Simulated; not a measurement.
**C2H3FSSi: one molecule under many settings**

Aim: run C2H3FSSi under a spread of inputs, and see what each costs and gives.

Method: the settings change from run to run; program: unnamed code, Gaussian basis.

## Step 1: The geometry

An earlier PBE0-D4 in a triple-zeta def2 set relaxation fixed the geometry.

8 atoms, charge 0, spin multiplicity 1.

Atoms are counted from 1 here; the program's logs count them from 0.

Bond lengths: F1–C2 1.331 Å, C2–C3 1.335 Å, C2–Si5 1.857 Å, C3–S4 1.793 Å, C3–H6 1.085 Å, S4–Si5 2.164 Å, Si5–H7 1.482 Å, Si5–H8 1.482 Å. Angles: F1–C2–C3 126.0°, F1–C2–Si5 136.4°, C3–C2–Si5 97.6°, C2–C3–S4 108.8°, C2–C3–H6 129.7°, S4–C3–H6 121.5°, C3–S4–Si5 75.0°, C2–Si5–S4 78.6°, C2–Si5–H7 117.5°, C2–Si5–H8 117.6°, S4–Si5–H7 114.9°, S4–Si5–H8 114.9°, H7–Si5–H8 110.2°.

## Step 2: wB97X/6-31G

Set apart from the defaults: atoms shaken by 0.08 Å, high accuracy.

in.yaml

```yaml
crystal:
  periodic: [false, false, false]
  atoms:
    - {symbol: F, position_ang: [-0.257442, 0.354302, 2.094169]}
    - {symbol: C, position_ang: [0.130328, 0.115819, 0.816611]}
    - {symbol: C, position_ang: [1.161389, -0.497227, 0.256470]}
    - {symbol: S, position_ang: [0.885985, -0.600614, -1.499159]}
    - {symbol: Si, position_ang: [-0.764803, 0.426514, -0.751674]}
    - {symbol: H, position_ang: [2.017563, -0.919332, 0.833662]}
    - {symbol: H, position_ang: [-0.892674, 1.922014, -1.322618]}
    - {symbol: H, position_ang: [-2.109620, -0.281041, -0.821809]}
basis:
  gaussian: {orbitals: 6-31G}
hamiltonian: {xc: {name: wB97X}}
accuracy: high
```

Launch:

```
$ dft run in.yaml --threads 2 --pin off --events-out ev --progress --plain --max-ram 4352MiB
```

Log:

```text
Functional definition: wB97X
  name "wB97X"
  cite "Chai & Head-Gordon, J. Chem. Phys. 128, 084106 (2008) doi:10.1063/1.2834918"
  cite "Becke, J. Chem. Phys. 107, 8554 (1997) doi:10.1063/1.475007"
  parameter omega = 0.3/bohr
  parameter cx = 0.157706
  parameter cx1 = 0.726479
  parameter cx2 = 1.04760
  parameter cx3 = -5.70635
  parameter cx4 = 13.2794
  parameter css1 = -4.33879
  parameter css2 = 18.2308
  parameter css3 = -31.7430
  parameter css4 = 17.2901
  parameter cos1 = 2.37031
  parameter cos2 = -11.3995
  parameter cos3 = 6.58405
  parameter cos4 = -3.78132
  # The coefficients of nought are those of the uniform gas.
  exchange = spin_sum(e_x_unif_sr(omega)*poly(b97_u_x, 1 - cx, cx1, cx2, cx3, cx4)) + cx*exact_x_sr(omega)
      + exact_x_lr(omega)
  correlation = spin_sum(e_c_pw_same_spin*poly(b97_u_same, 1, css1, css2, css3, css4))
      + integral(e_c_pw_opposite_spin*poly(b97_u_opposite, 1, cos1, cos2, cos3, cos4))
1453 factors; integrals over basis functions are off by at most 3.6e-9 eV
370 factors; integrals over basis functions are off by at most 1.6e-9 eV
mean field evaluation 1: about -23544.1126 eV, gradient 2.0e1 eV
mean field evaluation 2: about -23544.8506 eV, gradient 1.6e1 eV
mean field evaluation 4: about -23545.2502 eV, gradient 1.0e0 eV
mean field evaluation 8: about -23545.3569 eV, gradient 1.3e-1 eV
mean field evaluation 16: about -23545.3569 eV, gradient 2.7e-5 eV
mean field -23545.35691619 eV, -865.2759070539 hartree, gradient 6.9e-8 eV, S^2 0.000000; 0 other end points of the search recorded, 0 dependent functions left out
reference -23545.35691361 eV, -865.2759069591 hartree; 27, 27 occupied and 32, 32 virtual orbitals, 1453 factors
Total energy: -23545.35691361 eV, -865.2759069591 hartree
```

Run time: 14 s. Hardware: 2 threads of Arm Neoverse V1, shared host; peak memory 0.41 GiB.

## Step 3: wPBEh/pcseg-2

This run has unrestricted orbitals.

in.yaml

```yaml
crystal:
  periodic: [false, false, false]
  atoms:
    - {symbol: F, position_ang: [-0.142604, 0.331127, 2.154481]}
    - {symbol: C, position_ang: [0.068410, 0.067893, 0.866465]}
    - {symbol: C, position_ang: [1.137868, -0.546463, 0.355305]}
    - {symbol: S, position_ang: [0.945065, -0.659522, -1.423221]}
    - {symbol: Si, position_ang: [-0.840309, 0.347207, -0.728821]}
    - {symbol: H, position_ang: [2.015848, -0.940774, 0.855994]}
    - {symbol: H, position_ang: [-0.990456, 1.745634, -1.196426]}
    - {symbol: H, position_ang: [-2.101623, -0.402102, -0.939576]}
basis:
  gaussian: {orbitals: pcseg-2}
magnetization: {spin_polarized: true, initial_magnetization: 0}
hamiltonian: {xc: {name: wPBEh}}
output: {forces: true}
```

Launched as before.

Log:

```text
Functional definition: wPBEh
  name "wPBEh"
  cite "Heyd, Scuseria & Ernzerhof, J. Chem. Phys. 118, 8207 (2003) doi:10.1063/1.1564060"
  cite "Krukau, Vydrov, Izmaylov & Scuseria, J. Chem. Phys. 125, 224106 (2006) doi:10.1063/1.2404663"
  cite "Heyd & Scuseria, J. Chem. Phys. 120, 7274 (2004) doi:10.1063/1.1668634"
  cite "Ernzerhof & Perdew, J. Chem. Phys. 109, 3313 (1998) doi:10.1063/1.476928"
  cite "Perdew, Burke & Ernzerhof, Phys. Rev. Lett. 77, 3865 (1996) doi:10.1103/PhysRevLett.77.3865"
  parent pbe
  parameter a = 0.25
  parameter omega = 0.11/bohr
  exchange = wpbe_x - a*pbe_x_sr(omega) + a*exact_x_sr(omega)
  correlation = pbe_c
1205 factors; their error is unknown
80 factors; integrals over basis functions are off by at most 7.3e-7 eV
mean field evaluation 1: about -23538.0385 eV, gradient 3.5e1 eV
mean field evaluation 2: about -23530.1184 eV, gradient 5.0e1 eV
mean field evaluation 4: about -23543.6770 eV, gradient 3.1e0 eV
mean field evaluation 8: about -23543.8055 eV, gradient 2.2e-1 eV
mean field evaluation 16: about -23543.8056 eV, gradient 1.3e-5 eV
mean field -23543.80564454 eV, -865.2188988722 hartree, gradient 1.3e-5 eV, S^2 0.000000; 0 other end points of the search recorded, 0 dependent functions left out
the calculation of the forces begins
reference -23543.80569117 eV, -865.2189005856 hartree; 27, 27 occupied and 173, 173 virtual orbitals, 1205 factors
Total energy: -23543.80569117 eV, -865.2189005856 hartree
Atom 0 at    -0.142604     0.331127     2.154481 Å, force    -0.025561     0.022458     0.077126 eV/Å
Atom 1 at     0.068410     0.067893     0.866465 Å, force     0.079616    -0.052675    -0.097063 eV/Å
Atom 2 at     1.137868    -0.546463     0.355305 Å, force    -0.032805     0.024349     0.064098 eV/Å
Atom 3 at     0.945065    -0.659522    -1.423221 Å, force     0.026821    -0.019651    -0.049223 eV/Å
Atom 4 at    -0.840309     0.347207    -0.728821 Å, force    -0.023358     0.014027     0.016380 eV/Å
Atom 5 at     2.015848    -0.940774     0.855994 Å, force    -0.041535     0.018720    -0.023838 eV/Å
Atom 6 at    -0.990456     1.745634    -1.196426 Å, force     0.000257    -0.019382     0.008135 eV/Å
Atom 7 at    -2.101623    -0.402102    -0.939576 Å, force     0.016564     0.012154     0.004386 eV/Å
Dipole moment:    -0.130829     0.058856    -0.073822 e Å
```

Run time: 11 s. Hardware: 2 threads of Arm Neoverse V1, shared host; peak memory 0.67 GiB.

Largest force 0.136 eV/Å, dipole 0.77 D, ⟨S²⟩ 0.000.

## Step 4: wPBEh/def2-TZVPD

Set apart from the defaults: the search for lower states set to light.

Changes to in.yaml since step 3:

```diff
@@ -12,5 +12,4 @@
 basis:
-  gaussian: {orbitals: pcseg-2}
-magnetization: {spin_polarized: true, initial_magnetization: 0}
+  gaussian: {orbitals: def2-TZVPD}
 hamiltonian: {xc: {name: wPBEh}}
-output: {forces: true}
+scf: {lower_state_search: light}
```

Launched as before.

Log:

```text
Functional definition: wPBEh
  name "wPBEh"
  cite "Heyd, Scuseria & Ernzerhof, J. Chem. Phys. 118, 8207 (2003) doi:10.1063/1.1564060"
  cite "Krukau, Vydrov, Izmaylov & Scuseria, J. Chem. Phys. 125, 224106 (2006) doi:10.1063/1.2404663"
  cite "Heyd & Scuseria, J. Chem. Phys. 120, 7274 (2004) doi:10.1063/1.1668634"
  cite "Ernzerhof & Perdew, J. Chem. Phys. 109, 3313 (1998) doi:10.1063/1.476928"
  cite "Perdew, Burke & Ernzerhof, Phys. Rev. Lett. 77, 3865 (1996) doi:10.1103/PhysRevLett.77.3865"
  parent pbe
  parameter a = 0.25
  parameter omega = 0.11/bohr
  exchange = wpbe_x - a*pbe_x_sr(omega) + a*exact_x_sr(omega)
  correlation = pbe_c
1309 factors; their error is unknown
133 factors; integrals over basis functions are off by at most 2.5e-6 eV
mean field evaluation 1: about -23538.3904 eV, gradient 4.7e1 eV
mean field evaluation 2: about -23530.8029 eV, gradient 6.9e1 eV
mean field evaluation 4: about -23543.5488 eV, gradient 4.3e0 eV
mean field evaluation 8: about -23543.5841 eV, gradient 1.6e-1 eV
mean field evaluation 16: about -23543.6252 eV, gradient 4.1e-4 eV
mean field -23543.62518337 eV, -865.2122670466 hartree, gradient 7.1e-5 eV, S^2 0.000000; 0 other end points of the search recorded, 0 dependent functions left out
reference -23543.62524392 eV, -865.2122692716 hartree; 27, 27 occupied and 203, 203 virtual orbitals, 1309 factors
Total energy: -23543.62524392 eV, -865.2122692716 hartree
```

Run time: 7 s. Hardware: 2 threads of Arm Neoverse V1, shared host; peak memory 0.49 GiB.

## Step 5: CAM-B3LYP/def2-TZVPD

Set apart from the defaults: a grid of angular degree 23, D3(BJ) dispersion.

Changes to in.yaml since step 4:

```diff
@@ -12,4 +12,4 @@
 basis:
-  gaussian: {orbitals: def2-TZVPD}
-hamiltonian: {xc: {name: wPBEh}}
-scf: {lower_state_search: light}
+  gaussian: {orbitals: def2-TZVPD, final_grid: {core_spheres: 8, valence_spheres: 7, degree: 23}}
+hamiltonian: {xc: {name: CAM-B3LYP}, dispersion: d3bj}
+output: {forces: true}
```

The command is unchanged.

Log:

```text
Functional definition: CAM-B3LYP
  name "CAM-B3LYP"
  cite "Yanai, Tew & Handy, Chem. Phys. Lett. 393, 51 (2004) doi:10.1016/j.cplett.2004.06.011"
  cite "Iikura, Tsuneda, Yanai & Hirao, J. Chem. Phys. 115, 3540 (2001) doi:10.1063/1.1383587"
  cite "Becke, Phys. Rev. A 38, 3098 (1988) doi:10.1103/PhysRevA.38.3098"
  cite "Lee, Yang & Parr, Phys. Rev. B 37, 785 (1988) doi:10.1103/PhysRevB.37.785"
  cite "Vosko, Wilk & Nusair, Can. J. Phys. 58, 1200 (1980) doi:10.1139/p80-159"
  parameter alpha = 0.19
  parameter beta = 0.46
  parameter omega = 0.33/bohr
  parameter ac = 0.81
  # Exact exchange under (alpha + beta erf(omega r))/r, Becke's under what is left of 1/r.
  exchange = (1 - alpha - beta)*b88_x + beta*b88_x_sr(omega) + alpha*exact_x + beta*exact_x_lr(omega)
  correlation = (1 - ac)*vwn5_c + ac*lyp_c
1278 factors; their error is unknown
443 factors; integrals over basis functions are off by at most 3.7e-5 eV
mean field evaluation 1: about -23549.9692 eV, gradient 3.8e1 eV
mean field evaluation 2: about -23550.0261 eV, gradient 3.6e1 eV
mean field evaluation 4: about -23553.0127 eV, gradient 1.8e0 eV
mean field evaluation 8: about -23553.0205 eV, gradient 3.7e-2 eV
mean field evaluation 16: about -23553.0456 eV, gradient 1.8e-4 eV
mean field -23553.04557082 eV, -865.5584599000 hartree, gradient 6.6e-5 eV, S^2 0.000000; 0 other end points of the search recorded, 0 dependent functions left out
the calculation of the forces begins
reference -23553.04571859 eV, -865.5584653305 hartree; 27, 27 occupied and 203, 203 virtual orbitals, 1278 factors
Total energy: -23553.22310896 eV, -865.5649843061 hartree
Atom 0 at    -0.142604     0.331127     2.154481 Å, force    -0.022797     0.036070     0.202905 eV/Å
Atom 1 at     0.068410     0.067893     0.866465 Å, force     0.296854    -0.204515    -0.427168 eV/Å
Atom 2 at     1.137868    -0.546463     0.355305 Å, force    -0.117682     0.094470     0.283464 eV/Å
Atom 3 at     0.945065    -0.659522    -1.423221 Å, force    -0.026809     0.006035    -0.066470 eV/Å
Atom 4 at    -0.840309     0.347207    -0.728821 Å, force    -0.182269     0.085681    -0.071877 eV/Å
Atom 5 at     2.015848    -0.940774     0.855994 Å, force    -0.090041     0.045600    -0.008938 eV/Å
Atom 6 at    -0.990456     1.745634    -1.196426 Å, force     0.014376    -0.141843     0.057205 eV/Å
Atom 7 at    -2.101623    -0.402102    -0.939576 Å, force     0.128368     0.078501     0.030879 eV/Å
Dipole moment:    -0.113588     0.049757    -0.075322 e Å
```

Run time: 8.5 s. Hardware: 2 threads of Arm Neoverse V1, shared host; peak memory 0.79 GiB.

Largest force 0.559 eV/Å, dipole 0.70 D.

## Step 6: PBE0-DH/ANO-RCC-VTZP

Options: a point charge of 1.00 e beside it, relativity set to none.

Changes to in.yaml since step 5:

```diff
@@ -12,4 +12,3 @@
 basis:
-  gaussian: {orbitals: def2-TZVPD, final_grid: {core_spheres: 8, valence_spheres: 7, degree: 23}}
-hamiltonian: {xc: {name: CAM-B3LYP}, dispersion: d3bj}
-output: {forces: true}
+  gaussian: {orbitals: ANO-RCC-VTZP, point_charges: [{charge: 1.00, position_ang: [6.752, -0.318, 0.200]}]}
+hamiltonian: {xc: {name: PBE0-DH}, pseudopotentials: {relativity: none}}
```

Launched as before.

Log:

```text
Functional definition: PBE0-DH
  name "PBE0-DH"
  cite "Brémond & Adamo, J. Chem. Phys. 135, 024106 (2011) doi:10.1063/1.3604569"
  cite "Perdew, Burke & Ernzerhof, Phys. Rev. Lett. 77, 3865 (1996) doi:10.1103/PhysRevLett.77.3865"
  parameter a = 1/2
  parameter c = 1/8
  exchange = (1 - a)*pbe_x + a*exact_x
  correlation = (1 - c)*pbe_c + c*(mp2_os + mp2_ss)
1205 factors; integrals over basis functions are off by at most 9.8e-4 eV
mean field evaluation 1: about -23523.7716 eV, gradient 3.3e1 eV
mean field evaluation 2: about -23524.2759 eV, gradient 3.2e1 eV
mean field evaluation 4: about -23526.5406 eV, gradient 4.8e0 eV
mean field evaluation 8: about -23526.6058 eV, gradient 5.6e-1 eV
mean field evaluation 16: about -23526.6065 eV, gradient 2.3e-4 eV
mean field -23526.60653489 eV, -864.5868432504 hartree, gradient 4.7e-6 eV, S^2 0.000000; 0 other end points of the search recorded, 0 dependent functions left out
13 core orbitals not correlated: weight in the atoms' cores, before any rotation towards them, 1.000 or more for the frozen orbitals, at most 0.000 for the correlated occupied ones
reference -23526.60656463 eV, -864.5868443435 hartree; 14, 14 occupied and 173, 173 virtual orbitals, 1205 factors
second order -28.60240100 eV of doubles, -0.00000000 eV of singles
WARN: the results are in doubt because the basis set is contracted for relativity, which is off
Total energy: -23530.18186476 eV, -864.7182341997 hartree
In doubt: the basis set is contracted for relativity, which is off
```

Run time: 16 s. Hardware: 2 threads of Arm Neoverse V1, shared host; peak memory 0.53 GiB.

(Continued in part 2 of 2.)
